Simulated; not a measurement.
# Al16CN16O2: the cost of one run

Computed with an electronic-structure code (DFT PBE+D3(BJ), scalar-relativistic, plane waves, PAW, unless a step's input says otherwise).

2 further runs of the same task are left out: 2 set aside as unsound or not needed.

### 1 Starting point

The structure is trigonal, space group P3m1 (No. 156). Conventional cell: a = 3.109 Å, b = 3.109 Å, c = 24.056 Å, α = 90.00°, β = 90.00°, γ = 120.00°. Around N (site symmetry 3m) lie 3 Al at 1.89 Å. Al (site symmetry 3m) has 4 N at 1.89 to 1.90 Å in its first shell of neighbours. N (site symmetry 3m) has 4 Al at 1.89 to 1.90 Å in its first shell of neighbours. Around Al (site symmetry 3m) lie 4 N at 1.89 to 1.95 Å. N (site symmetry 3m) is surrounded by 4 Al at 1.86 to 1.95 Å. Around Al (site symmetry 3m) lie 4 N at 1.86 to 1.98 Å. N (site symmetry 3m) is surrounded by 4 Al at 1.87 to 1.98 Å. Al (site symmetry 3m) has 3 N at 1.87 Å in its first shell of neighbours.

Coordinates:

```
N Al
1.0
     6.21883    0.00000    0.00000
    -3.10942    5.38567    0.00000
     0.00000    0.00000   24.05625
N Al
16 16
Cartesian
  0.0000 1.7952 8.0000
  -1.5547 4.4881 8.0000
  3.1094 1.7952 8.0000
  1.5547 4.4881 8.0000
  1.5547 0.8976 10.4894
  0.0000 3.5904 10.4894
  4.6641 0.8976 10.4894
  3.1094 3.5904 10.4894
  0.0000 1.7952 13.0322
  -1.5547 4.4881 13.0322
  3.1094 1.7952 13.0322
  1.5547 4.4881 13.0322
  1.5547 0.8976 15.4977
  0.0000 3.5904 15.4977
  4.6641 0.8976 15.4977
  3.1094 3.5904 15.4977
  1.5547 0.8976 8.5881
  0.0000 3.5904 8.5881
  4.6641 0.8976 8.5881
  3.1094 3.5904 8.5881
  0.0000 1.7952 11.0775
  -1.5547 4.4881 11.0775
  3.1094 1.7952 11.0775
  1.5547 4.4881 11.0775
  1.5547 0.8976 13.5173
  0.0000 3.5904 13.5173
  4.6641 0.8976 13.5173
  3.1094 3.5904 13.5173
  0.0000 1.7952 16.0144
  -1.5547 4.4881 16.0144
  3.1094 1.7952 16.0144
  1.5547 4.4881 16.0144
```

Planes are indexed in the bulk's conventional cell (P6_3mc (No. 186)), a = 3.109 Å, b = 3.109 Å, c = 4.979 Å, α = 90.00°, β = 90.00°, γ = 120.00°.

It is a (001) slab, 8.1 Å thick as cut, with 16 Å of vacuum, in a 2×2 surface cell; its outer planes are Al (top) and N (bottom). An earlier relaxation, lower half held, gave -14779.3765 eV, work function 4.03 eV (top face), 7.67 eV (bottom face), dipole along +c 0.674 e·Å per cell.

### 2 CO2, upright, over a top (Al) site

input.yaml reads:

```yaml
crystal:
  lattice:
    - [6.2188310357, 0.0, 0.0]
    - [-3.1094155179, 5.3856656588, 0.0]
    - [0.0, 0.0, 28.5312460798]
  atoms:
    - { symbol: "N", position: [0.1666666667, 0.3333333333, 0.280394343] }
    - { symbol: "N", position: [0.1666666667, 0.8333333333, 0.280394343] }
    - { symbol: "N", position: [0.6666666667, 0.3333333333, 0.280394343] }
    - { symbol: "N", position: [0.6666666667, 0.8333333333, 0.280394343] }
    - { symbol: Al, position: [0.3333333333, 0.1666666667, 0.3010057538] }
    - { symbol: Al, position: [0.3333333333, 0.6666666667, 0.3010057538] }
    - { symbol: Al, position: [0.8333333333, 0.1666666667, 0.3010057538] }
    - { symbol: Al, position: [0.8333333333, 0.6666666667, 0.3010057538] }
    - { symbol: "N", position: [0.3333333333, 0.1666666667, 0.3676457822] }
    - { symbol: "N", position: [0.3333333333, 0.6666666667, 0.3676457822] }
    - { symbol: "N", position: [0.8333333333, 0.1666666667, 0.3676457822] }
    - { symbol: "N", position: [0.8333333333, 0.6666666667, 0.3676457822] }
    - { symbol: Al, position: [0.1666666667, 0.3333333333, 0.388257193] }
    - { symbol: Al, position: [0.1666666667, 0.8333333333, 0.388257193] }
    - { symbol: Al, position: [0.6666666667, 0.3333333333, 0.388257193] }
    - { symbol: Al, position: [0.6666666667, 0.8333333333, 0.388257193] }
    - { symbol: "N", position: [0.1666666667, 0.3333333333, 0.4567683351] }
    - { symbol: "N", position: [0.1666666667, 0.8333333333, 0.4567683351] }
    - { symbol: "N", position: [0.6666666667, 0.3333333333, 0.4567683351] }
    - { symbol: "N", position: [0.6666666667, 0.8333333333, 0.4567683351] }
    - { symbol: Al, position: [0.3333333333, 0.1666666667, 0.4737709333] }
    - { symbol: Al, position: [0.3333333333, 0.6666666667, 0.4737709333] }
    - { symbol: Al, position: [0.8333333333, 0.1666666667, 0.4737709333] }
    - { symbol: Al, position: [0.8333333333, 0.6666666667, 0.4737709333] }
    - { symbol: "N", position: [0.3333333333, 0.1666666667, 0.5431829404] }
    - { symbol: "N", position: [0.3333333333, 0.6666666667, 0.5431829404] }
    - { symbol: "N", position: [0.8333333333, 0.1666666667, 0.5431829404] }
    - { symbol: "N", position: [0.8333333333, 0.6666666667, 0.5431829404] }
    - { symbol: Al, position: [0.1666666667, 0.3333333333, 0.5612935853] }
    - { symbol: Al, position: [0.1666666667, 0.8333333333, 0.5612935853] }
    - { symbol: Al, position: [0.6666666667, 0.3333333333, 0.5612935853] }
    - { symbol: Al, position: [0.6666666667, 0.8333333333, 0.5612935853] }
    - { symbol: O, position: [0.6666666667, 0.8333333333, 0.7332103668] }
    - { symbol: C, position: [0.6666666667, 0.8333333333, 0.6898368669] }
    - { symbol: O, position: [0.6666666667, 0.8333333333, 0.6464633669] }
basis:
  ecutwfc: 420
kpoints:
  mp_grid: { grid: [3, 3, 1] }
hamiltonian:
  xc: pbe
  dispersion: d3bj
scf:
  occupations: { method: gaussian, width: 0.05 }
output:
  forces: true
  eigenvalues: true
  write_density: true
  write_potential: true
  elf: true
  volumetric_format: npy
relax:
  adjacent_minimum: "off"
  f_tol: 0.04
  max_steps: 100
  constraints: [{ sites: [0, 1, 2, 3, 4, 5, 6, 7, 8, 9, 10, 11, 12, 13, 14, 15] }]
efield:
  axis: 3
  dipole_correction: true
  ramp_width: 0.04
```

Run with:

```console
$ dft run input.yaml --threads 4 --pin off --max-ram 10240MiB --backend cpu --events-out ev --progress --plain --runs-dir out
```

What time and memory should one allow on 4 threads of Arm Neoverse V1, shared host?

About 4.6 min, with a peak of 2.1 GiB.
